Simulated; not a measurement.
# SiGeNH (triplet): trial inputs and their diagnosis

3 inputs are run for SiGeNH (triplet) as typed; the log has to tell whether the result can be used and what must change.

Program: an electronic-structure code, Gaussian basis. Level of theory: the settings change from run to run. These are calculated values, not measurements.

34 further runs of the same task are left out: 1 for a known fault of the program, 14 that didn't finish, 19 set aside as unsound or not needed. Runs told in other sessions of the task aren't counted.

## (1) The system

The geometry is a PBE0/def2-TZVP stationary point (not a proven minimum). No spin-orbit coupling is included. The filled d shell of Ge may be among the frozen orbitals whatever the setting's name suggests.

4 atoms, charge 0, spin multiplicity 3.

Atoms are counted from 1 here; the program's logs count them from 0.

Bond lengths: Ge1–N3 1.711 Å, Si2–N3 1.641 Å, Si2–H4 1.501 Å. Angles: N3–Si2–H4 119.0°, Ge1–N3–Si2 173.2°.

## (2) Input 1

Input file in.yaml:

```yaml
crystal:
  periodic: [false, false, false]
  atoms:
    - {symbol: Ge, position_ang: [-0.000006, 0.261120, 2.312170]}
    - {symbol: Si, position_ang: [-0.000010, 0.377396, -1.032021]}
    - {symbol: N, position_ang: [0.000040, 0.221404, 0.601446]}
    - {symbol: H, position_ang: [-0.000024, -0.859920, -1.881595]}
basis:
  gaussian: {orbitals: 6-31G, fitting: {mean_field: def2-universal-jkfit}}
magnetization: {spin_polarized: true, initial_magnetization: 3}
correlation: {method: ccsd_t, electrons: outside_noble_gas}
scf: {lower_state_search: light}
output: {forces: true}
```

On the command line:

```console
$ dft run in.yaml --threads 1 --pin off --events-out ev --progress --plain --max-ram 2393MiB
```

What it wrote:

```text
Error: a molecule whose nuclei and cores have a total charge of 54 cannot have a net charge of 0 together with 3 unpaired electrons
```

Wall time 0.03 s (1 thread of Arm Neoverse V1, shared host).

What is wrong: The run was refused. The number of unpaired electrons doesn't fit the electron count. Fix: make charge and initial_magnetization agree.

## (3) Input 2

Input file in.yaml:

```yaml
crystal:
  periodic: [false, false, false]
  atoms:
    - {symbol: Ge, position_ang: [-0.000006, 0.261120, 2.312170]}
    - {symbol: Si, position_ang: [-0.000010, 0.377396, -1.032021]}
    - {symbol: N, position_ang: [0.000040, 0.221404, 0.601446]}
    - {symbol: H, position_ang: [-0.000024, -0.859920, -1.881595]}
basis:
  gaussian: {orbitals: aug-cc-pVDZ}
magnetization: {spin_polarized: false, initial_magnetization: 2}
correlation: {method: qcisd_t, electrons: outside_noble_gas}
```

Same command.

What it wrote:

```text
Error: YAML parse error: error: line 11 column 23: unknown variant `qcisd_t`, expected one of mp2, rpa, ccsd, ccsd_t, bccd, bccd_t, ccsdt, ccsdt_q, ccsdt_q_b, ccsdtq, fci, sc_nevpt2, fic_nevpt4_sd, fic_mrcisd_q, fic_mrcisd_q_relaxed
  --> <input>:11:23
   |
 9 |   gaussian: {orbitals: aug-cc-pVDZ}
10 | magnetization: {spin_polarized: false, initial_magnetization: 2}
11 | correlation: {method: qcisd_t, electrons: outside_noble_gas}
   |                       ^ unknown variant `qcisd_t`, expected one of mp2, rpa, ccsd, ccsd_t, bccd, bccd_t, ccsdt, ccsdt_q, ccsdt_q_b, ccsdtq, fci, sc_nevpt2, fic_nevpt4_sd, fic_mrcisd_q, fic_mrcisd_q_relaxed
```

It took 0.03 s on 1 thread of Arm Neoverse V1, shared host.

Diagnosis: The run was refused. The method's name isn't one that the program knows. Fix: name one from the list in the message.

## (4) Input 3

Input file in.yaml:

```yaml
crystal:
  periodic: [false, false, false]
  atoms:
    - {symbol: Ge, position_ang: [-0.000006, 0.261120, 2.312170]}
    - {symbol: Si, position_ang: [-0.000010, 0.377396, -1.032021]}
    - {symbol: N, position_ang: [0.000040, 0.221404, 0.601446]}
    - {symbol: H, position_ang: [-0.000024, -0.859920, -1.881595]}
basis:
  gaussian: {orbitals: STO-3G}
magnetization: {spin_polarized: false, initial_magnetization: 2}
correlation: {method: fic_mrcisd_q, electrons: outside_noble_gas, active_space: {window: {electrons: 4, orbitals: 4}, states: [{multiplicity: 3, irrep: E1u, weights: [1]}]}}
```

Launched as before.

What it wrote:

```text
Functional definition: HF
  name "HF"
  cite "Fock, Z. Phys. 61, 126 (1930) doi:10.1007/BF01340294"
  parent pbe
  exchange = exact_x
  correlation = 0
490 factors; integrals over basis functions are off by at most 3.6e-8 eV
mean field evaluation 1: about -65074.6554 eV, gradient 2.3e1 eV
mean field evaluation 2: about -65074.6962 eV, gradient 2.3e1 eV
mean field evaluation 4: about -65076.9011 eV, gradient 2.1e0 eV
mean field evaluation 8: about -65077.0956 eV, gradient 5.4e-1 eV
mean field evaluation 16: about -65077.2453 eV, gradient 4.4e-4 eV
mean field evaluation 32: about -65076.6829 eV, gradient 3.0e-1 eV
mean field evaluation 64: about -65076.7080 eV, gradient 4.4e-2 eV
mean field evaluation 96: about -65077.1252 eV, gradient 5.4e-1 eV
mean field -65077.24530019 eV, -2391.5446538409 hartree, gradient 3.1e-6 eV, S^2 2.000000; 7 other end points of the search recorded, 0 dependent functions left out
reference -65077.24530019 eV, -2391.5446538409 hartree; 28, 26 occupied and 5, 7 virtual orbitals, 490 factors
Error: the irrep E1u is not accepted for these orbitals, which take A, or 1 to 1
```

It took 1.7 s on 1 thread of Arm Neoverse V1, shared host.

**Diagnosis.** The run stopped with an error. The symmetry label isn't among those of the (sub)group in which the program labels its orbitals. Cure: name an irrep that the log lists.

## (5) Summary

```
input                  level                ended                                                                                            cause    time
    1   CCSD(T) on UHF/6-31G              refused                                  the number of unpaired electrons doesn't fit the electron count  0.03 s
    2  'qcisd_t'/aug-cc-pVDZ              refused                                               the method's name isn't one that the program knows  0.03 s
    3   MRCISD+Q(4,4)/STO-3G  stopped by an error  the symmetry label isn't among those of the (sub)group in which the program labels its orbitals   1.7 s
```

2 refused, 1 stopped by an error.
